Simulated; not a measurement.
# ClFHIn: a spread of methods and bases

How do the results and run time of ClFHIn respond when the settings are drawn wide?

Method: the settings change from run to run; program: unnamed code, Gaussian basis.

1 further run of the same task is left out (for a known fault of the program).

### 1 The relaxed structure

An earlier PBE0-D4 in a triple-zeta def2 set relaxation fixed the geometry. In takes a core potential in def2 sets; no spin-orbit term is included.

SMILES `[F][InH][Cl]`, 4 atoms, charge 0, spin multiplicity 1.

Atoms are counted from 1 here; the program's logs count them from 0.

Bond lengths: F1–In2 1.939 Å, In2–Cl3 2.305 Å, In2–H4 1.688 Å. Angles: F1–In2–Cl3 109.3°, F1–In2–H4 121.8°, Cl3–In2–H4 128.9°.

### 2 B3LYP/def2-SVPD

Set apart from the defaults: multiplicity 3, atoms shaken by 0.03 Å, the search for lower states set to light.

in.yaml

```yaml
crystal:
  periodic: [false, false, false]
  atoms:
    - {symbol: F, position_ang: [-1.560419, -0.185838, 0.987151]}
    - {symbol: In, position_ang: [0.001673, 0.132282, -0.141271]}
    - {symbol: Cl, position_ang: [1.635956, -1.309857, 0.479653]}
    - {symbol: H, position_ang: [-0.048394, 1.238293, -1.365261]}
basis:
  gaussian: {orbitals: def2-SVPD}
magnetization: {spin_polarized: true, initial_magnetization: 2}
hamiltonian: {xc: {name: B3LYP}}
scf: {lower_state_search: light}
output: {forces: true}
```

Run with:

```
$ dft run in.yaml --threads 2 --pin off --events-out ev --progress --plain --max-ram 32768MiB --backend cpu
```

What it wrote:

```text
Functional definition: B3LYP
  name "B3LYP"
  cite "Stephens, Devlin, Chabalowski & Frisch, J. Phys. Chem. 98, 11623 (1994) doi:10.1021/j100096a001"
  cite "Becke, Phys. Rev. A 38, 3098 (1988) doi:10.1103/PhysRevA.38.3098"
  cite "Lee, Yang & Parr, Phys. Rev. B 37, 785 (1988) doi:10.1103/PhysRevB.37.785"
  cite "Vosko, Wilk & Nusair, Can. J. Phys. 58, 1200 (1980) doi:10.1139/p80-159"
  parameter a0 = 0.2
  parameter ax = 0.72
  parameter ac = 0.81
  exchange = (1 - a0 - ax)*slater_x + ax*b88_x + a0*exact_x
  correlation = (1 - ac)*vwn_rpa_c + ac*lyp_c
971 factors; integrals over basis functions are off by at most 2.3e-4 eV
mean field evaluation 1: about -20418.1028 eV, gradient 3.2e1 eV
mean field evaluation 2: about -20333.9010 eV, gradient 1.4e2 eV
mean field evaluation 4: about -20420.8069 eV, gradient 1.4e1 eV
mean field evaluation 8: about -20422.3946 eV, gradient 5.6e-1 eV
mean field evaluation 16: about -20422.4274 eV, gradient 2.2e-2 eV
mean field evaluation 32: about -20422.4274 eV, gradient 6.7e-5 eV
mean field evaluation 64: about -20422.4156 eV, gradient 1.2e0 eV
mean field -20422.42740258 eV, -750.5103642265 hartree, gradient 2.6e-5 eV, S^2 2.009014; 7 other end points of the search recorded, 0 dependent functions left out
the calculation of the forces begins
reference -20422.42764896 eV, -750.5103732806 hartree; 25, 23 occupied and 65, 67 virtual orbitals, 971 factors
Total energy: -20422.42764896 eV, -750.5103732806 hartree
Atom 0 at    -1.560419    -0.185838     0.987151 Å, force    -2.086532    -0.187923     0.814985 eV/Å
Atom 1 at     0.001673     0.132282    -0.141271 Å, force    -0.867714     0.709733     1.577289 eV/Å
Atom 2 at     1.635956    -1.309857     0.479653 Å, force     3.281910    -2.820839     0.734819 eV/Å
Atom 3 at    -0.048394     1.238293    -1.365261 Å, force    -0.327664     2.299029    -3.127093 eV/Å
Dipole moment:     0.281713     0.122129    -0.478684 e Å
```

It took 24 s on 2 threads, shared host.

Largest force 4.390 eV/Å, dipole 2.73 D, ⟨S²⟩ 2.009.

### 3 r2SCAN50/x2c-TZVPPall

Options: finite nuclei.

in.yaml

```yaml
crystal:
  periodic: [false, false, false]
  atoms:
    - {symbol: F, position_ang: [-1.569221, -0.190453, 0.987750]}
    - {symbol: In, position_ang: [-0.021137, 0.130339, -0.135572]}
    - {symbol: Cl, position_ang: [1.671113, -1.313051, 0.468232]}
    - {symbol: H, position_ang: [-0.025255, 1.312765, -1.340710]}
basis:
  gaussian: {orbitals: x2c-TZVPPall, nuclear_model: gaussian}
hamiltonian: {xc: {name: r2SCAN50}}
```

The command is unchanged.

What it wrote:

```text
Functional definition: r2SCAN50
  name "r2SCAN50"
  cite "Bursch, Neugebauer, Ehlert & Grimme, J. Chem. Phys. 156, 134105 (2022) doi:10.1063/5.0086040"
  cite "Furness, Kaplan, Ning, Perdew & Sun, J. Phys. Chem. Lett. 11, 8208 (2020) doi:10.1021/acs.jpclett.0c02405"
  cite "Furness, Kaplan, Ning, Perdew & Sun, J. Phys. Chem. Lett. 11, 9248 (2020) doi:10.1021/acs.jpclett.0c03077"
  parent r2scan
  parameter a = 0.5
  parameter k0 = 0.174
  parameter k1 = 0.065
  parameter a1 = 4.9479
  exchange = (1 - a)*r2scan_x(k0 = k0, k1 = k1, a1 = a1) + a*exact_x
  correlation = r2scan_c
1296 factors; their error is unknown
mean field evaluation 1: about -175321.2874 eV, gradient 4.0e1 eV
mean field evaluation 2: about -175318.9816 eV, gradient 5.9e1 eV
mean field evaluation 4: about -175324.0673 eV, gradient 1.8e0 eV
mean field evaluation 8: about -175324.0734 eV, gradient 1.0e-1 eV
mean field evaluation 16: about -175324.9372 eV, gradient 5.1e-5 eV
mean field -175324.93717578 eV, -6443.0726016992 hartree, gradient 8.6e-6 eV, S^2 0.000000; 0 other end points of the search recorded, 0 dependent functions left out
reference -175324.93718251 eV, -6443.0726019467 hartree; 38, 38 occupied and 109, 109 virtual orbitals, 1296 factors
Total energy: -175324.93718251 eV, -6443.0726019467 hartree
Relativity: scalar
```

It took 12 s on 2 threads, shared host.

### 4 BLYP/ANO-RCC-VTZP

This run has unrestricted orbitals, D3(BJ) with three-body dispersion.

Changes to in.yaml since step 3:

```diff
@@ -8,3 +8,5 @@
 basis:
-  gaussian: {orbitals: x2c-TZVPPall, nuclear_model: gaussian}
-hamiltonian: {xc: {name: r2SCAN50}}
+  gaussian: {orbitals: ANO-RCC-VTZP}
+magnetization: {spin_polarized: true, initial_magnetization: 0}
+hamiltonian: {xc: {name: BLYP}, dispersion: d3bjatm}
+output: {forces: true}
```

Launched as before.

What it wrote:

```text
Functional definition: BLYP
  name "BLYP"
  cite "Becke, Phys. Rev. A 38, 3098 (1988) doi:10.1103/PhysRevA.38.3098"
  cite "Lee, Yang & Parr, Phys. Rev. B 37, 785 (1988) doi:10.1103/PhysRevB.37.785"
  parameter beta = 0.0042
  parameter a = 0.04918
  parameter b = 0.132
  parameter c = 0.2533
  parameter d = 0.349
  exchange = b88_x(beta = beta)
  correlation = lyp_c(a = a, b = b, c = c, d = d)
1219 factors; their error is unknown
mean field evaluation 1: about -175329.6373 eV, gradient 3.7e1 eV
mean field evaluation 2: about -175241.5863 eV, gradient 1.5e2 eV
mean field evaluation 4: about -175333.5103 eV, gradient 1.3e1 eV
mean field evaluation 8: about -175334.1915 eV, gradient 7.2e-2 eV
mean field evaluation 16: about -175334.1648 eV, gradient 2.3e-5 eV
mean field -175334.16480546 eV, -6443.4117108351 hartree, gradient 2.3e-5 eV, S^2 0.000000; 0 other end points of the search recorded, 0 dependent functions left out
the calculation of the forces begins
reference -175334.16518441 eV, -6443.4117247613 hartree; 38, 38 occupied and 108, 108 virtual orbitals, 1219 factors
Total energy: -175334.30606510 eV, -6443.4169020312 hartree
Relativity: scalar
Atom 0 at    -1.569221    -0.190453     0.987750 Å, force    -0.667255    -0.141064     0.487029 eV/Å
Atom 1 at    -0.021137     0.130339    -0.135572 Å, force     0.190951     0.406711    -0.513411 eV/Å
Atom 2 at     1.671113    -1.313051     0.468232 Å, force     0.485287    -0.422375     0.181783 eV/Å
Atom 3 at    -0.025255     1.312765    -1.340710 Å, force    -0.008983     0.156727    -0.155401 eV/Å
Dipole moment:     0.141248     0.389131    -0.469911 e Å
```

It took 17 s on 2 threads, shared host.

Largest force 0.838 eV/Å, dipole 3.01 D, ⟨S²⟩ 0.000.

### 5 SVWN5/def2-TZVPD

This run has atoms shaken by 0.15 Å.

in.yaml

```yaml
crystal:
  periodic: [false, false, false]
  atoms:
    - {symbol: F, position_ang: [-1.497841, -0.250979, 1.031377]}
    - {symbol: In, position_ang: [0.007691, 0.126874, -0.187438]}
    - {symbol: Cl, position_ang: [1.732458, -0.992545, 0.517961]}
    - {symbol: H, position_ang: [-0.189187, 1.273456, -1.264266]}
basis:
  gaussian: {orbitals: def2-TZVPD}
hamiltonian: {xc: {name: SVWN5}}
output: {forces: true}
```

The command is unchanged.

What it wrote:

```text
Functional definition: SVWN5
  name "SVWN5"
  cite "Dirac, Proc. Camb. Phil. Soc. 26, 376 (1930) doi:10.1017/S0305004100016108"
  cite "Slater, Phys. Rev. 81, 385 (1951) doi:10.1103/PhysRev.81.385"
  cite "Vosko, Wilk & Nusair, Can. J. Phys. 58, 1200 (1980) doi:10.1139/p80-159"
  exchange = slater_x
  correlation = vwn5_c
959 factors; their error is unknown
mean field evaluation 1: about -20362.8140 eV, gradient 5.0e1 eV
mean field evaluation 2: about -20275.7327 eV, gradient 2.1e2 eV
mean field evaluation 4: about -20366.4979 eV, gradient 1.6e1 eV
mean field evaluation 8: about -20366.9923 eV, gradient 9.9e-2 eV
mean field evaluation 16: about -20366.9814 eV, gradient 2.9e-5 eV
mean field -20366.98138925 eV, -748.4727608191 hartree, gradient 2.9e-5 eV, S^2 0.000000; 0 other end points of the search recorded, 0 dependent functions left out
the calculation of the forces begins
reference -20366.98144621 eV, -748.4727629124 hartree; 24, 24 occupied and 127, 127 virtual orbitals, 959 factors
Total energy: -20366.98144621 eV, -748.4727629124 hartree
Atom 0 at    -1.497841    -0.250979     1.031377 Å, force     0.435349     0.036311    -0.395476 eV/Å
Atom 1 at     0.007691     0.126874    -0.187438 Å, force    -1.713745     0.035461     0.923806 eV/Å
Atom 2 at     1.732458    -0.992545     0.517961 Å, force     1.543980    -1.122389     0.627744 eV/Å
Atom 3 at    -0.189187     1.273456    -1.264266 Å, force    -0.265583     1.050617    -1.156073 eV/Å
Dipole moment:     0.222174     0.288345    -0.550720 e Å
```

It took 7.5 s on 2 threads, shared host.

Largest force 2.009 eV/Å, dipole 3.17 D.

### 6 BLYP/ANO-RCC-VTZP

This run has D4 dispersion.

in.yaml

```yaml
crystal:
  periodic: [false, false, false]
  atoms:
    - {symbol: F, position_ang: [-1.569221, -0.190453, 0.987750]}
    - {symbol: In, position_ang: [-0.021137, 0.130339, -0.135572]}
    - {symbol: Cl, position_ang: [1.671113, -1.313051, 0.468232]}
    - {symbol: H, position_ang: [-0.025255, 1.312765, -1.340710]}
basis:
  gaussian: {orbitals: ANO-RCC-VTZP}
hamiltonian: {xc: {name: BLYP}, dispersion: d4}
output: {forces: true}
```

Same command.

What it wrote:

```text
Functional definition: BLYP
  name "BLYP"
  cite "Becke, Phys. Rev. A 38, 3098 (1988) doi:10.1103/PhysRevA.38.3098"
  cite "Lee, Yang & Parr, Phys. Rev. B 37, 785 (1988) doi:10.1103/PhysRevB.37.785"
  parameter beta = 0.0042
  parameter a = 0.04918
  parameter b = 0.132
  parameter c = 0.2533
  parameter d = 0.349
  exchange = b88_x(beta = beta)
  correlation = lyp_c(a = a, b = b, c = c, d = d)
1219 factors; their error is unknown
mean field evaluation 1: about -175329.6373 eV, gradient 5.2e1 eV
mean field evaluation 2: about -175241.5863 eV, gradient 2.2e2 eV
mean field evaluation 4: about -175333.5103 eV, gradient 1.8e1 eV
mean field evaluation 8: about -175334.1915 eV, gradient 1.0e-1 eV
mean field evaluation 16: about -175334.1648 eV, gradient 2.8e-4 eV
mean field -175334.16480546 eV, -6443.4117108351 hartree, gradient 4.1e-5 eV, S^2 0.000000; 0 other end points of the search recorded, 0 dependent functions left out
the calculation of the forces begins
reference -175334.16518441 eV, -6443.4117247613 hartree; 38, 38 occupied and 108, 108 virtual orbitals, 1219 factors
Total energy: -175334.31062169 eV, -6443.4170694828 hartree
Relativity: scalar
Atom 0 at    -1.569221    -0.190453     0.987750 Å, force    -0.659575    -0.142355     0.484399 eV/Å
Atom 1 at    -0.021137     0.130339    -0.135572 Å, force     0.188301     0.408478    -0.513852 eV/Å
Atom 2 at     1.671113    -1.313051     0.468232 Å, force     0.480379    -0.420916     0.182816 eV/Å
Atom 3 at    -0.025255     1.312765    -1.340710 Å, force    -0.009105     0.154793    -0.153363 eV/Å
Dipole moment:     0.141247     0.389130    -0.469910 e Å
```

Run time: 14 s. Hardware: 2 threads, shared host.

Largest force 0.831 eV/Å, dipole 3.01 D.

[end of part 1 of 2]
